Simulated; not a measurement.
# ClGeH₂N: a spread of methods and bases, part 2 of 2

Gaussian basis; the settings change from run to run. Earlier steps stand in the parts before.

### Step 7. r2SCAN50/def2-mTZVP

Options: a grid of angular degree 23, a point charge of -1.00 e beside it.

in.yaml

```yaml
crystal:
  periodic: [false, false, false]
  atoms:
    - {symbol: N, position_ang: [-0.493534, 0.232029, -0.426306]}
    - {symbol: Ge, position_ang: [-0.110574, -1.170914, 0.652377]}
    - {symbol: Cl, position_ang: [1.890921, -0.449756, 1.248701]}
    - {symbol: H, position_ang: [0.128420, 1.009775, -0.588818]}
    - {symbol: H, position_ang: [-1.365334, 0.305266, -0.927454]}
basis:
  gaussian: {orbitals: def2-mTZVP, final_grid: {core_spheres: 8, valence_spheres: 7, degree: 23}, point_charges: [{charge: -1.00, position_ang: [6.053, 0.753, 0.715]}]}
hamiltonian: {xc: {name: r2SCAN50}}
output: {forces: true}
```

Run with:

```sh
dft run in.yaml --threads 4 --pin off --events-out ev --progress --plain --max-ram 10444MiB
```

What it wrote:

```text
Functional definition: r2SCAN50
  name "r2SCAN50"
  cite "Bursch, Neugebauer, Ehlert & Grimme, J. Chem. Phys. 156, 134105 (2022) doi:10.1063/5.0086040"
  cite "Furness, Kaplan, Ning, Perdew & Sun, J. Phys. Chem. Lett. 11, 8208 (2020) doi:10.1021/acs.jpclett.0c02405"
  cite "Furness, Kaplan, Ning, Perdew & Sun, J. Phys. Chem. Lett. 11, 9248 (2020) doi:10.1021/acs.jpclett.0c03077"
  parent r2scan
  parameter a = 0.5
  parameter k0 = 0.174
  parameter k1 = 0.065
  parameter a1 = 4.9479
  exchange = (1 - a)*r2scan_x(k0 = k0, k1 = k1, a1 = a1) + a*exact_x
  correlation = r2scan_c
750 factors; integrals over basis functions are off by at most 1.1e-3 eV
mean field evaluation 1: about -70557.2742 eV, gradient 4.9e1 eV
mean field evaluation 2: about -70552.2432 eV, gradient 6.5e1 eV
mean field evaluation 4: about -70562.0190 eV, gradient 2.1e0 eV
mean field evaluation 8: about -70562.0280 eV, gradient 1.4e-1 eV
mean field evaluation 16: about -70562.0281 eV, gradient 3.8e-5 eV
mean field -70562.02811107 eV, -2593.1067044212 hartree, gradient 3.8e-5 eV, S^2 0.000000; 0 other end points of the search recorded, 0 dependent functions left out
the calculation of the forces begins
reference -70562.02811663 eV, -2593.1067046255 hartree; 29, 29 occupied and 54, 54 virtual orbitals, 750 factors
Total energy: -70562.02811663 eV, -2593.1067046255 hartree
Atom 0 at    -0.493534     0.232029    -0.426306 Å, force    -0.152221    -0.019699    -0.000982 eV/Å
Atom 1 at    -0.110574    -1.170914     0.652377 Å, force     0.630017     0.534047    -0.022991 eV/Å
Atom 2 at     1.890921    -0.449756     1.248701 Å, force    -0.705856    -0.274163    -0.161522 eV/Å
Atom 3 at     0.128420     1.009775    -0.588818 Å, force    -0.135866    -0.266588     0.052207 eV/Å
Atom 4 at    -1.365334     0.305266    -0.927454 Å, force     0.325427     0.003000     0.149750 eV/Å
Dipole moment:    -0.292480     0.147014    -0.290291 e Å
```

It took 0.85 s on 4 threads of AMD EPYC 7R43, shared host.

Largest force 0.826 eV/Å, dipole 2.10 D.

### Step 8. CCSD/pcseg-2

This run has finite nuclei.

in.yaml: that of step 7 with these lines changed.

```diff
@@ -9,4 +9,4 @@
 basis:
-  gaussian: {orbitals: def2-mTZVP, final_grid: {core_spheres: 8, valence_spheres: 7, degree: 23}, point_charges: [{charge: -1.00, position_ang: [6.053, 0.753, 0.715]}]}
-hamiltonian: {xc: {name: r2SCAN50}}
-output: {forces: true}
+  gaussian: {orbitals: pcseg-2, nuclear_model: gaussian}
+hamiltonian: {xc: {name: HF}}
+correlation: {method: ccsd}
```

Same command.

What it wrote:

```text
Functional definition: HF
  name "HF"
  cite "Fock, Z. Phys. 61, 126 (1930) doi:10.1007/BF01340294"
  parent pbe
  exchange = exact_x
  correlation = 0
857 factors; integrals over basis functions are off by at most 9.3e-4 eV
mean field evaluation 1: about -70490.1859 eV, gradient 3.7e1 eV
mean field evaluation 2: about -70490.2646 eV, gradient 3.7e1 eV
mean field evaluation 4: about -70493.3456 eV, gradient 2.9e0 eV
mean field evaluation 8: about -70493.3901 eV, gradient 2.4e-1 eV
mean field evaluation 16: about -70490.1870 eV, gradient 3.7e1 eV
mean field -70493.39065986 eV, -2590.5843246135 hartree, gradient 1.9e-6 eV, S^2 0.000000; 0 other end points of the search recorded, 0 dependent functions left out
15 core orbitals not correlated: weight in the atoms' cores, before any rotation towards them, 1.000 or more for the frozen orbitals, at most 0.000 for the correlated occupied ones
reference -70493.39065986 eV, -2590.5843246135 hartree; 14, 14 occupied and 106, 106 virtual orbitals, 857 factors
second order -15.11904284 eV of doubles, -0.00000000 eV of singles
cycle   1  -15.38909869 eV  change   -2.7e-1 eV  update   9.5e-2
cycle   2  -15.80227766 eV  change   -4.1e-1 eV  update   2.8e-2
cycle   3  -15.88686060 eV  change   -8.5e-2 eV  update   1.7e-2
cycle   4  -15.87460659 eV  change    1.2e-2 eV  update   4.9e-3
cycle   5  -15.87361797 eV  change    9.9e-4 eV  update   2.7e-3
cycle   6  -15.87403538 eV  change   -4.2e-4 eV  update   8.9e-4
cycle   7  -15.87384691 eV  change    1.9e-4 eV  update   3.4e-4
cycle   8  -15.87392086 eV  change   -7.4e-5 eV  update   1.1e-4
cycle   9  -15.87393693 eV  change   -1.6e-5 eV  update   4.7e-5
cycle  10  -15.87391715 eV  change    2.0e-5 eV  update   1.6e-5
Total energy: -70509.26457701 eV, -2591.1676803090 hartree
```

It took 3.7 s on 4 threads of AMD EPYC 7R43, shared host; peak memory 0.73 GiB.

T1 0.013.

### Step 9. wB97M-V/def2-SVPD

in.yaml: that of step 8 with these lines changed.

```diff
@@ -9,4 +9,3 @@
 basis:
-  gaussian: {orbitals: pcseg-2, nuclear_model: gaussian}
-hamiltonian: {xc: {name: HF}}
-correlation: {method: ccsd}
+  gaussian: {orbitals: def2-SVPD}
+hamiltonian: {xc: {name: wB97M-V}}
```

Launched as before.

What it wrote:

```text
Functional definition: wB97M-V
  name "wB97M-V"
  cite "Mardirossian & Head-Gordon, J. Chem. Phys. 144, 214110 (2016) doi:10.1063/1.4952647"
  cite "Becke, J. Chem. Phys. 107, 8554 (1997) doi:10.1063/1.475007"
  cite "Vydrov & Van Voorhis, J. Chem. Phys. 133, 244103 (2010) doi:10.1063/1.3521275"
  # Of w^i u^j: cxij and so on, Table III.
  parameter omega = 0.3/bohr
  parameter cx = 0.15
  parameter cx01 = 1.007
  parameter cx10 = 0.259
  parameter css00 = 0.443
  parameter css04 = -1.437
  parameter css10 = -4.535
  parameter css20 = -3.390
  parameter css43 = 4.278
  parameter cos00 = 1.000
  parameter cos10 = 1.358
  parameter cos20 = 2.924
  parameter cos21 = -8.812
  parameter cos60 = -1.390
  parameter cos61 = 9.142
  parameter b = 6.0
  parameter c = 0.01
  gx(w, u) = 1 - cx + cx01*u + cx10*w
  gss(w, u) = css00 + css04*u^4 + css10*w + css20*w^2 + css43*w^4*u^3
  gos(w, u) = cos00 + cos10*w + (cos20 + cos21*u)*w^2 + (cos60 + cos61*u)*w^6
  exchange = spin_sum(e_x_unif_sr(omega)*gx(b97_w, b97_u_x)) + cx*exact_x_sr(omega) + exact_x_lr(omega)
  correlation = spin_sum(e_c_pw_mod_same_spin*gss(b97_w, b97_u_same))
      + integral(e_c_pw_mod_opposite_spin*gos(b97_w_opposite, b97_u_opposite)) + vv10(b, c)
1004 factors; their error is unknown
309 factors; integrals over basis functions are off by at most 2.7e-5 eV
mean field evaluation 1: about -70544.7846 eV, gradient 4.6e1 eV
mean field evaluation 2: about -70543.0955 eV, gradient 5.4e1 eV
mean field evaluation 4: about -70549.1413 eV, gradient 1.5e0 eV
mean field evaluation 8: about -70549.1487 eV, gradient 3.2e-2 eV
mean field evaluation 16: about -70549.2869 eV, gradient 1.9e-5 eV
mean field -70549.28687396 eV, -2592.6384725938 hartree, gradient 1.9e-5 eV, S^2 0.000000; 0 other end points of the search recorded, 0 dependent functions left out
reference -70549.28692023 eV, -2592.6384742944 hartree; 29, 29 occupied and 72, 72 virtual orbitals, 1004 factors
Total energy: -70549.28692023 eV, -2592.6384742944 hartree
```

Run time: 2.1 s. Hardware: 4 threads of AMD EPYC 7R43, shared host.

### Step 10. SPW92/cc-pVDZ

This run has multiplicity 3.

in.yaml: that of step 9 with these lines changed.

```diff
@@ -9,3 +9,5 @@
 basis:
-  gaussian: {orbitals: def2-SVPD}
-hamiltonian: {xc: {name: wB97M-V}}
+  gaussian: {orbitals: cc-pVDZ}
+magnetization: {spin_polarized: true, initial_magnetization: 2}
+hamiltonian: {xc: {name: SPW92}}
+output: {forces: true}
```

The command is unchanged.

What it wrote:

```text
Functional definition: SPW92
  name "SPW92"
  cite "Dirac, Proc. Camb. Phil. Soc. 26, 376 (1930) doi:10.1017/S0305004100016108"
  cite "Slater, Phys. Rev. 81, 385 (1951) doi:10.1103/PhysRev.81.385"
  cite "Perdew & Wang, Phys. Rev. B 45, 13244 (1992) doi:10.1103/PhysRevB.45.13244"
  exchange = slater_x
  correlation = pw_c
746 factors; integrals over basis functions are off by at most 1.4e-3 eV
mean field evaluation 1: about -70413.3612 eV, gradient 4.5e1 eV
mean field evaluation 2: about -70353.7470 eV, gradient 9.6e1 eV
mean field evaluation 4: about -70417.8730 eV, gradient 2.1e1 eV
mean field evaluation 8: about -70421.8257 eV, gradient 2.4e0 eV
mean field evaluation 16: about -70421.7214 eV, gradient 4.2e0 eV
mean field evaluation 32: about -70421.8622 eV, gradient 1.5e-6 eV
mean field evaluation 64: about -70421.8619 eV, gradient 2.1e-3 eV
mean field -70421.86221815 eV, -2587.9557028642 hartree, gradient 1.5e-6 eV, S^2 2.001550; 6 other end points of the search recorded, 0 dependent functions left out
the calculation of the forces begins
reference -70421.86224523 eV, -2587.9557038595 hartree; 30, 28 occupied and 39, 41 virtual orbitals, 746 factors
Total energy: -70421.86224523 eV, -2587.9557038595 hartree
Atom 0 at    -0.493534     0.232029    -0.426306 Å, force    -1.063188     0.194689    -0.167977 eV/Å
Atom 1 at    -0.110574    -1.170914     0.652377 Å, force     1.000715     0.107229     0.247177 eV/Å
Atom 2 at     1.890921    -0.449756     1.248701 Å, force    -0.113161    -0.422538     0.286314 eV/Å
Atom 3 at     0.128420     1.009775    -0.588818 Å, force     0.796011     0.213208    -0.016448 eV/Å
Atom 4 at    -1.365334     0.305266    -0.927454 Å, force    -0.620378    -0.092587    -0.349067 eV/Å
Dipole moment:    -0.398306     0.169060    -0.284477 e Å
```

Run time: 1.4 s. Hardware: 4 threads of AMD EPYC 7R43, shared host.

Largest force 1.094 eV/Å, dipole 2.49 D, ⟨S²⟩ 2.002.

### Step 11. The runs in one table

| level | charge | multiplicity | geometry | functions | energy (eV) | time |
| --- | --- | --- | --- | --- | --- | --- |
| r2SCAN50/6-31G | 0 | 1 | relaxed | 55 | -70550.866 | 0.85 s |
| B2GP-PLYP/def2-TZVP | 0 | 1 | relaxed | 128 | -70546.224 | 1.1 s |
| SVWN5/cc-pVTZ-DK | 0 | 1 | scaled | 135 | -71056.985 | 0.65 s |
| B3LYP/def2-mTZVP | 0 | 1 | shaken | 83 | -70567.416 | 0.8 s |
| r2SCANh/def2-SVP | 1 | 2 | relaxed | 74 | -70541.127 | 9.5 s |
| r2SCAN50/def2-mTZVP | 0 | 1 | relaxed, point charge | 83 | -70562.028 | 0.85 s |
| CCSD/pcseg-2 | 0 | 1 | relaxed | 135 | -70509.265 | 3.7 s |
| wB97M-V/def2-SVPD | 0 | 1 | relaxed | 101 | -70549.287 | 2.1 s |
| SPW92/cc-pVDZ | 0 | 3 | relaxed | 69 | -70421.862 | 1.4 s |

### Step 12. Summary of results

What follows sums up all 2 parts.

| quantity | value |
| --- | --- |
| runs | 9 |
| quickest | SVWN5/cc-pVTZ-DK, 0.65 s |
| slowest | r2SCANh/def2-SVP, 9.5 s |
| spread of total energies, same state and geometry | 41.6 eV |

r2SCANh/def2-SVP took 15 times as long as SVWN5/cc-pVTZ-DK. The jobs differ in tasks and options as well as level. The totals spread over 42 eV; they can't be compared across methods or bases.
